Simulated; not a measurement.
# GeNH₂ (quartet): wave-function methods side by side at distance Ge1–N2 = 4.380 Å, cc-pVDZ

Aim: climb from Hartree-Fock through coupled cluster and multireference methods for GeNH₂ (quartet) at one geometry and basis, and see what each rung misses.

Method: cc-pVDZ, core rule «outside noble gas», up to 15 orbitals frozen; program: unnamed code, Gaussian basis.

The runs, in order: UHF; CCSD(T) on ROHF; CCSD(T) on UHF; BCCD(T) on ROHF; CISD; CCSDT(Q) on ROHF; CCSDT(Q) on UHF; CASSCF and MRCISD+Q, 5 electrons in 5 orbitals; CASSCF and NEVPT2, 5 electrons in 5 orbitals; CASSCF and MRCISD+Q, 11 electrons in 10 orbitals; CASSCF and NEVPT2, 11 electrons in 10 orbitals.

31 further runs of the same task are left out: 6 for a known fault of the program, 18 that didn't finish, 7 set aside as unsound or not needed.

**1. The geometry**

The geometry derives from a PBE0/def2-TZVP stationary point (not a proven minimum). One bond is set to the value named and the two fragments are kept rigid. No spin-orbit coupling is included. The filled d shell of Ge may be among the frozen orbitals whatever the setting's name suggests; the logs give the count.

4 atoms, charge 0, spin multiplicity 4.

Atoms are counted from 1 here; the program's logs count them from 0.

Bond lengths: N2–H3 1.021 Å, N2–H4 1.021 Å. Angles: H3–N2–H4 108.9°.

In the tables R marks a restricted open-shell determinant and U an unrestricted one; 'pair' is the active space of 5 electrons in 5 orbitals; 'valence' is the active space of 11 electrons in 10 orbitals; energies count from the table's Hartree-Fock row.

**2. UHF**

in.yaml

```yaml
crystal:
  periodic: [false, false, false]
  atoms:
    - {symbol: Ge, position_ang: [0.000000, 0.000000, 3.581958]}
    - {symbol: N, position_ang: [0.000000, 0.000000, -0.798042]}
    - {symbol: H, position_ang: [0.000000, 0.830871, -1.391958]}
    - {symbol: H, position_ang: [0.000000, -0.830871, -1.391958]}
basis:
  gaussian: {orbitals: cc-pVDZ}
magnetization: {spin_polarized: true, initial_magnetization: 3}
hamiltonian: {xc: hf}
output: {orbitals: {seedname: orbitals}}
```

On the command line:

```
$ dft run in.yaml --threads 1 --pin off --events-out ev --progress --plain --max-ram 2393MiB
```

The program printed:

```text
Functional definition: HF
  name "HF"
  cite "Fock, Z. Phys. 61, 126 (1930) doi:10.1007/BF01340294"
  parent pbe
  exchange = exact_x
  correlation = 0
553 factors; integrals over basis functions are off by at most 1.3e-3 eV
mean field evaluation 1: about -57982.8799 eV, gradient 1.2e1 eV
mean field evaluation 2: about -57982.8798 eV, gradient 1.2e1 eV
mean field evaluation 4: about -57983.6610 eV, gradient 1.2e0 eV
mean field evaluation 8: about -57983.6732 eV, gradient 9.0e-3 eV
mean field evaluation 16: about -57983.6196 eV, gradient 8.6e-1 eV
mean field evaluation 32: about -57982.7047 eV, gradient 8.5e0 eV
mean field evaluation 64: about -57983.4872 eV, gradient 3.7e0 eV
mean field -57983.67317738 eV, -2130.8606865236 hartree, gradient 8.9e-6 eV, S^2 3.766787; 2 other end points of the search recorded, 0 dependent functions left out
reference -57983.67317738 eV, -2130.8606865236 hartree; 22, 19 occupied and 29, 32 virtual orbitals, 553 factors
Total energy: -57983.67317738 eV, -2130.8606865236 hartree
```

It took 1.4 s on 1 thread of Arm Neoverse V1, shared host.

From the report: ⟨S²⟩ of the determinant 3.767 (pure quartet: 3.75).

**3. CCSD(T) on ROHF**

in.yaml: that of step 2 with these lines changed.

```diff
@@ -9,4 +9,3 @@
   gaussian: {orbitals: cc-pVDZ}
-magnetization: {spin_polarized: true, initial_magnetization: 3}
-hamiltonian: {xc: hf}
-output: {orbitals: {seedname: orbitals}}
+magnetization: {spin_polarized: false, initial_magnetization: 3}
+correlation: {method: ccsd_t, electrons: outside_noble_gas}
```

Launched as before.

The program printed (excerpt; [...] marks lines left out):

```text
Functional definition: HF
  name "HF"
  cite "Fock, Z. Phys. 61, 126 (1930) doi:10.1007/BF01340294"
  parent pbe
[...]
553 factors; integrals over basis functions are off by at most 1.3e-3 eV
[...]
mean field -57983.46450866 eV, -2130.8530180893 hartree, gradient 2.6e-6 eV, S^2 3.750000; 15 other end points of the search recorded, 0 dependent functions left out
[...]
determinant -57983.46450866 eV, -2130.8530180893 hartree, with singles and doubles -57989.61222005 eV, -2131.0789423158 hartree
determinant -57983.36852061 eV, -2130.8494905937 hartree, with singles and doubles -57989.52486692 eV, -2131.0757321477 hartree
determinant -57983.36600833 eV, -2130.8493982690 hartree, with singles and doubles -57989.52253069 eV, -2131.0756462926 hartree
determinant -57981.41366689 eV, -2130.7776510445 hartree, with singles and doubles -57987.53983902 eV, -2131.0027837177 hartree
[...]
determinant -57981.37656337 eV, -2130.7762875154 hartree, with singles and doubles -57987.50585367 eV, -2131.0015347793 hartree
determinant -57983.46450866 eV, -2130.8530180893 hartree, with singles and doubles -57989.61221830 eV, -2131.0789422515 hartree
determinant -57983.36852061 eV, -2130.8494905937 hartree, with singles and doubles -57989.52481926 eV, -2131.0757303962 hartree
determinant -57983.36600833 eV, -2130.8493982690 hartree, with singles and doubles -57989.52248299 eV, -2131.0756445398 hartree
[...]
15 core orbitals not correlated: weight in the atoms' cores, before any rotation towards them, 1.000 or more for the frozen orbitals, at most 0.000 for the correlated occupied ones
reference -57983.46450866 eV, -2130.8530180893 hartree; 7, 4 occupied and 29, 32 virtual orbitals, 553 factors
second order -5.06176417 eV of doubles, -0.12716251 eV of singles
cycle   1  -6.14770703 eV  change    2.6e-6 eV  update   3.1e-6
perturbative correction -0.09289826 eV, -0.0034139482 hartree
Total energy: -57989.70511395 eV, -2131.0823561037 hartree
```

Run time: 9 s. Hardware: 1 thread of Arm Neoverse V1, shared host.

From the report: correlation -6.2406 eV; T1 0.016; largest double amplitude 0.09.

**4. CCSD(T) on UHF**

in.yaml: that of step 3 with these lines changed.

```diff
@@ -9,3 +9,3 @@
   gaussian: {orbitals: cc-pVDZ}
-magnetization: {spin_polarized: false, initial_magnetization: 3}
+magnetization: {spin_polarized: true, initial_magnetization: 3}
 correlation: {method: ccsd_t, electrons: outside_noble_gas}
```

Launched as before.

The program printed (excerpt; [...] marks lines left out):

```text
Functional definition: HF
  name "HF"
  cite "Fock, Z. Phys. 61, 126 (1930) doi:10.1007/BF01340294"
  parent pbe
[...]
553 factors; integrals over basis functions are off by at most 1.3e-3 eV
[...]
mean field -57983.67317738 eV, -2130.8606865236 hartree, gradient 2.1e-6 eV, S^2 3.766787; 16 other end points of the search recorded, 0 dependent functions left out
determinant -57983.67317738 eV, -2130.8606865236 hartree, with singles and doubles -57989.62508529 eV, -2131.0794151049 hartree
determinant -57983.57821135 eV, -2130.8571965861 hartree, with singles and doubles -57989.53790273 eV, -2131.0762112047 hartree
determinant -57983.57578687 eV, -2130.8571074880 hartree, with singles and doubles -57989.53556866 eV, -2131.0761254292 hartree
determinant -57981.58627857 eV, -2130.7839944067 hartree, with singles and doubles -57987.55260772 eV, -2131.0032529590 hartree
[...]
determinant -57980.39496076 eV, -2130.7402142845 hartree, with singles and doubles -57985.34586759 eV, -2130.9221567549 hartree
determinant -57983.67317738 eV, -2130.8606865236 hartree, with singles and doubles -57989.62513118 eV, -2131.0794167912 hartree
determinant -57983.57821135 eV, -2130.8571965861 hartree, with singles and doubles -57989.53788397 eV, -2131.0762105154 hartree
determinant -57983.57578687 eV, -2130.8571074880 hartree, with singles and doubles -57989.53553987 eV, -2131.0761243712 hartree
15 core orbitals not correlated: weight in the atoms' cores, before any rotation towards them, 1.000 or more for the frozen orbitals, at most 0.000 for the correlated occupied ones
reference -57983.67317738 eV, -2130.8606865236 hartree; 7, 4 occupied and 29, 32 virtual orbitals, 553 factors
second order -4.99076869 eV of doubles, -0.00000000 eV of singles
cycle   1  -5.95195014 eV  change    3.7e-6 eV  update   2.8e-6
perturbative correction -0.08988297 eV, -0.0033031382 hartree
Total energy: -57989.71501049 eV, -2131.0827197950 hartree
```

Run time: 9.5 s. Hardware: 1 thread of Arm Neoverse V1, shared host.

From the report: ⟨S²⟩ of the determinant 3.767 (pure quartet: 3.75); correlation -6.0418 eV; T1 0.007; largest double amplitude 0.09.

**5. BCCD(T) on ROHF**

in.yaml: that of step 4 with these lines changed.

```diff
@@ -9,3 +9,3 @@
   gaussian: {orbitals: cc-pVDZ}
-magnetization: {spin_polarized: true, initial_magnetization: 3}
-correlation: {method: ccsd_t, electrons: outside_noble_gas}
+magnetization: {spin_polarized: false, initial_magnetization: 3}
+correlation: {method: bccd_t, electrons: outside_noble_gas}
```

The command is unchanged.

The program printed (excerpt; [...] marks lines left out):

```text
Functional definition: HF
  name "HF"
  cite "Fock, Z. Phys. 61, 126 (1930) doi:10.1007/BF01340294"
  parent pbe
[...]
553 factors; integrals over basis functions are off by at most 1.3e-3 eV
[...]
mean field -57983.46450866 eV, -2130.8530180893 hartree, gradient 2.6e-6 eV, S^2 3.750000; 15 other end points of the search recorded, 0 dependent functions left out
[...]
determinant -57983.46450866 eV, -2130.8530180893 hartree, with singles and doubles -57989.61222005 eV, -2131.0789423158 hartree
determinant -57983.36852061 eV, -2130.8494905937 hartree, with singles and doubles -57989.52486692 eV, -2131.0757321477 hartree
determinant -57983.36600833 eV, -2130.8493982690 hartree, with singles and doubles -57989.52253069 eV, -2131.0756462926 hartree
determinant -57981.41366689 eV, -2130.7776510445 hartree, with singles and doubles -57987.53983902 eV, -2131.0027837177 hartree
[...]
determinant -57983.46450866 eV, -2130.8530180893 hartree, with singles and doubles -57989.61221830 eV, -2131.0789422515 hartree
determinant -57983.36852061 eV, -2130.8494905937 hartree, with singles and doubles -57989.52481926 eV, -2131.0757303962 hartree
determinant -57983.36600833 eV, -2130.8493982690 hartree, with singles and doubles -57989.52248299 eV, -2131.0756445398 hartree
[...]
15 core orbitals not correlated: weight in the atoms' cores, before any rotation towards them, 1.000 or more for the frozen orbitals, at most 0.000 for the correlated occupied ones
reference -57983.46450866 eV, -2130.8530180893 hartree; 7, 4 occupied and 29, 32 virtual orbitals, 553 factors
second order -5.06176417 eV of doubles, -0.12716251 eV of singles
cycle   1  -6.14932618 eV  change   -1.6e-3 eV  update   1.9e-3
[...]
cycle   7  -6.14790378 eV  change    2.2e-6 eV  update   6.2e-6
perturbative correction -0.09269081 eV, -0.0034063243 hartree
Total energy: -57989.70510325 eV, -2131.0823557104 hartree
```

It took 9.5 s on 1 thread of Arm Neoverse V1, shared host.

From the report: correlation -6.2406 eV; largest double amplitude 0.09.

**6. CISD**

in.yaml: that of step 5 with these lines changed.

```diff
@@ -10,2 +10,2 @@
 magnetization: {spin_polarized: false, initial_magnetization: 3}
-correlation: {method: bccd_t, electrons: outside_noble_gas}
+correlation: {active_space: {ras: {orbitals: [4, 3, 29], electrons: 11, max_holes: 2, max_particles: 2}, fixed_orbitals: true}}
```

Same command.

The program printed:

```text
Functional definition: HF
  name "HF"
  cite "Fock, Z. Phys. 61, 126 (1930) doi:10.1007/BF01340294"
  parent pbe
  exchange = exact_x
  correlation = 0
553 factors; integrals over basis functions are off by at most 1.3e-3 eV
mean field evaluation 1: about -57982.7764 eV, gradient 1.5e1 eV
mean field evaluation 2: about -57982.7762 eV, gradient 1.5e1 eV
mean field evaluation 4: about -57983.4576 eV, gradient 1.4e0 eV
mean field evaluation 8: about -57983.4645 eV, gradient 2.4e-4 eV
mean field evaluation 16: about -57983.3685 eV, gradient 3.0e-6 eV
mean field evaluation 32: about -57983.4599 eV, gradient 1.0e-1 eV
mean field evaluation 64: about -57983.3685 eV, gradient 5.6e-4 eV
mean field -57983.46450866 eV, -2130.8530180893 hartree, gradient 2.6e-6 eV, S^2 3.750000; 12 other end points of the search recorded, 0 dependent functions left out
reference -57983.46450866 eV, -2130.8530180893 hartree; 22, 19 occupied and 29, 32 virtual orbitals, 553 factors
state -57989.18927846 eV, -2131.0633994992 hartree
Total energy: -57989.18927846 eV, -2131.0633994992 hartree
```

It took 6.5 s on 1 thread of Arm Neoverse V1, shared host.

From the report: 46,333 determinants.

**7. CCSDT(Q) on ROHF**

in.yaml: that of step 6 with these lines changed.

```diff
@@ -10,2 +10,2 @@
 magnetization: {spin_polarized: false, initial_magnetization: 3}
-correlation: {active_space: {ras: {orbitals: [4, 3, 29], electrons: 11, max_holes: 2, max_particles: 2}, fixed_orbitals: true}}
+correlation: {method: ccsdt_q, electrons: outside_noble_gas}
```

Same command.

The program printed (excerpt; [...] marks lines left out):

```text
Functional definition: HF
  name "HF"
  cite "Fock, Z. Phys. 61, 126 (1930) doi:10.1007/BF01340294"
  parent pbe
[...]
929 factors; integrals over basis functions are off by at most 1.8e-7 eV
[...]
mean field -57983.46454648 eV, -2130.8530194792 hartree, gradient 1.1e-6 eV, S^2 3.750000; 15 other end points of the search recorded, 0 dependent functions left out
[...]
determinant -57983.46454648 eV, -2130.8530194792 hartree, with singles and doubles -57989.61224460 eV, -2131.0789432181 hartree
determinant -57983.36859584 eV, -2130.8494933584 hartree, with singles and doubles -57989.52492652 eV, -2131.0757343378 hartree
determinant -57983.36608762 eV, -2130.8494011830 hartree, with singles and doubles -57989.52259405 eV, -2131.0756486213 hartree
determinant -57981.41370200 eV, -2130.7776523348 hartree, with singles and doubles -57987.53986303 eV, -2131.0027846001 hartree
[...]
determinant -57983.46454648 eV, -2130.8530194792 hartree, with singles and doubles -57989.61224323 eV, -2131.0789431676 hartree
determinant -57983.36859584 eV, -2130.8494933584 hartree, with singles and doubles -57989.52487868 eV, -2131.0757325796 hartree
determinant -57983.36608762 eV, -2130.8494011830 hartree, with singles and doubles -57989.52254634 eV, -2131.0756468679 hartree
15 core orbitals not correlated: weight in the atoms' cores, before any rotation towards them, 1.000 or more for the frozen orbitals, at most 0.000 for the correlated occupied ones
reference -57983.46454648 eV, -2130.8530194792 hartree; 7, 4 occupied and 29, 32 virtual orbitals, 929 factors
second order -5.06176989 eV of doubles, -0.12716187 eV of singles
cycle   1  -5.88938214 eV  change   -7.0e-1 eV  update   6.4e-2
[...]
cycle  22  -6.25736094 eV  change    2.3e-8 eV  update   1.2e-6
perturbative correction -0.00669516 eV, -0.0002460427 hartree
Total energy: -57989.72860258 eV, -2131.0832192950 hartree
```

Wall time 28 s (1 thread of Arm Neoverse V1, shared host).

From the report: correlation -6.2641 eV; T1 0.016; largest double amplitude 0.10.

**8. CCSDT(Q) on UHF**

in.yaml: that of step 7 with these lines changed.

```diff
@@ -9,3 +9,3 @@
   gaussian: {orbitals: cc-pVDZ}
-magnetization: {spin_polarized: false, initial_magnetization: 3}
+magnetization: {spin_polarized: true, initial_magnetization: 3}
 correlation: {method: ccsdt_q, electrons: outside_noble_gas}
```

Launched as before.

The program printed (excerpt; [...] marks lines left out):

```text
Functional definition: HF
  name "HF"
  cite "Fock, Z. Phys. 61, 126 (1930) doi:10.1007/BF01340294"
  parent pbe
[...]
929 factors; integrals over basis functions are off by at most 1.8e-7 eV
[...]
mean field -57983.67321397 eV, -2130.8606878679 hartree, gradient 1.7e-6 eV, S^2 3.766786; 16 other end points of the search recorded, 0 dependent functions left out
determinant -57983.67321397 eV, -2130.8606878679 hartree, with singles and doubles -57989.62510970 eV, -2131.0794160017 hartree
determinant -57983.57828393 eV, -2130.8571992536 hartree, with singles and doubles -57989.53796190 eV, -2131.0762133792 hartree
determinant -57983.57586334 eV, -2130.8571102984 hartree, with singles and doubles -57989.53563205 eV, -2131.0761277588 hartree
determinant -57981.58631294 eV, -2130.7839956699 hartree, with singles and doubles -57987.55263151 eV, -2131.0032538332 hartree
[...]
determinant -57983.67321397 eV, -2130.8606878679 hartree, with singles and doubles -57989.62515602 eV, -2131.0794177042 hartree
determinant -57983.57828393 eV, -2130.8571992536 hartree, with singles and doubles -57989.53794341 eV, -2131.0762126997 hartree
determinant -57983.57586334 eV, -2130.8571102984 hartree, with singles and doubles -57989.53560322 eV, -2131.0761266993 hartree
15 core orbitals not correlated: weight in the atoms' cores, before any rotation towards them, 1.000 or more for the frozen orbitals, at most 0.000 for the correlated occupied ones
reference -57983.67321397 eV, -2130.8606878679 hartree; 7, 4 occupied and 29, 32 virtual orbitals, 929 factors
second order -4.99077457 eV of doubles, -0.00000000 eV of singles
cycle   1  -5.67990945 eV  change   -6.9e-1 eV  update   6.5e-2
[...]
cycle  23  -6.05820822 eV  change    1.4e-7 eV  update   9.4e-7
perturbative correction -0.00664784 eV, -0.0002443037 hartree
Total energy: -57989.73807003 eV, -2131.0835672172 hartree
```

Run time: 27 s. Hardware: 1 thread of Arm Neoverse V1, shared host.

From the report: ⟨S²⟩ of the determinant 3.767 (pure quartet: 3.75); correlation -6.0649 eV; T1 0.007; largest double amplitude 0.10.

**9. CASSCF and MRCISD+Q, 5 electrons in 5 orbitals**

in.yaml: that of step 8 with these lines changed.

```diff
@@ -9,3 +9,3 @@
   gaussian: {orbitals: cc-pVDZ}
-magnetization: {spin_polarized: true, initial_magnetization: 3}
-correlation: {method: ccsdt_q, electrons: outside_noble_gas}
+magnetization: {spin_polarized: false, initial_magnetization: 3}
+correlation: {method: fic_mrcisd_q, electrons: outside_noble_gas, active_space: {window: {electrons: 5, orbitals: 5}}}
```

Same command.

The program printed (excerpt; [...] marks lines left out):

```text
Functional definition: HF
  name "HF"
  cite "Fock, Z. Phys. 61, 126 (1930) doi:10.1007/BF01340294"
  parent pbe
[...]
553 factors; integrals over basis functions are off by at most 1.3e-3 eV
[...]
mean field -57983.46450866 eV, -2130.8530180893 hartree, gradient 2.6e-6 eV, S^2 3.750000; 12 other end points of the search recorded, 0 dependent functions left out
reference -57983.46450866 eV, -2130.8530180893 hartree; 22, 19 occupied and 29, 32 virtual orbitals, 553 factors
state -57984.00498567 eV, -2130.8728802532 hartree
contracted CI cycle   1: correlation 0.00000000 eV, 0.0000000000 hartree, residual 2.04e1 eV
contracted CI cycle   2: correlation -5.10174661 eV, -0.1874857299 hartree, residual 3.35e0 eV
contracted CI cycle   3: correlation -5.24450289 eV, -0.1927319263 hartree, residual 7.98e-1 eV
[...]
contracted CI cycle   4: correlation -5.46315329 eV, -0.2007671803 hartree, residual 3.54e-1 eV
contracted CI cycle   5: correlation -5.46499127 eV, -0.2008347248 hartree, residual 1.34e-1 eV
contracted CI cycle   6: correlation -5.46525891 eV, -0.2008445604 hartree, residual 5.51e-2 eV
contracted CI cycle   7: correlation -5.46530119 eV, -0.2008461141 hartree, residual 1.99e-2 eV
contracted CI cycle   8: correlation -5.46530681 eV, -0.2008463207 hartree, residual 7.62e-3 eV
contracted CI cycle   9: correlation -5.46530773 eV, -0.2008463547 hartree, residual 3.77e-3 eV
contracted CI cycle  10: correlation -5.46530796 eV, -0.2008463630 hartree, residual 1.76e-3 eV
contracted CI cycle  11: correlation -5.46530801 eV, -0.2008463647 hartree, residual 6.08e-4 eV
state -57983.75609808 eV, -2130.8637338028 hartree; corrected -57989.72405657 eV, -2131.0830522323 hartree
state -57984.00498567 eV, -2130.8728802532 hartree; corrected -57989.72897274 eV, -2131.0832328983 hartree
Total energy: -57989.72897274 eV, -2131.0832328983 hartree
```

It took 8 s on 1 thread of Arm Neoverse V1, shared host.

From the report: 13 determinants; active occupations 1.98, 1.00, 1.00, 1.00, 0.02.

**10. CASSCF and NEVPT2, 5 electrons in 5 orbitals**

in.yaml: that of step 9 with these lines changed.

```diff
@@ -10,2 +10,2 @@
 magnetization: {spin_polarized: false, initial_magnetization: 3}
-correlation: {method: fic_mrcisd_q, electrons: outside_noble_gas, active_space: {window: {electrons: 5, orbitals: 5}}}
+correlation: {method: sc_nevpt2, electrons: outside_noble_gas, active_space: {window: {electrons: 5, orbitals: 5}}}
```

Launched as before.

The program printed (excerpt; [...] marks lines left out):

```text
Functional definition: HF
  name "HF"
  cite "Fock, Z. Phys. 61, 126 (1930) doi:10.1007/BF01340294"
  parent pbe
[...]
553 factors; integrals over basis functions are off by at most 1.3e-3 eV
[...]
mean field -57983.46450866 eV, -2130.8530180893 hartree, gradient 2.6e-6 eV, S^2 3.750000; 12 other end points of the search recorded, 0 dependent functions left out
reference -57983.46450866 eV, -2130.8530180893 hartree; 22, 19 occupied and 29, 32 virtual orbitals, 553 factors
state -57984.00498567 eV, -2130.8728802532 hartree
state -57984.00498567 eV, -2130.8728802532 hartree; corrected -57988.72470130 eV, -2131.0463266034 hartree
state -57983.75609808 eV, -2130.8637338028 hartree
state -57983.75609808 eV, -2130.8637338028 hartree; corrected -57988.60644195 eV, -2131.0419806525 hartree
state -57984.00498567 eV, -2130.8728802532 hartree; corrected -57988.72470130 eV, -2131.0463266034 hartree
Total energy: -57988.72470130 eV, -2131.0463266034 hartree
```

It took 7.5 s on 1 thread of Arm Neoverse V1, shared host.

From the report: 13 determinants; active occupations 1.98, 1.00, 1.00, 1.00, 0.02.

(Continued in part 2 of 2.)
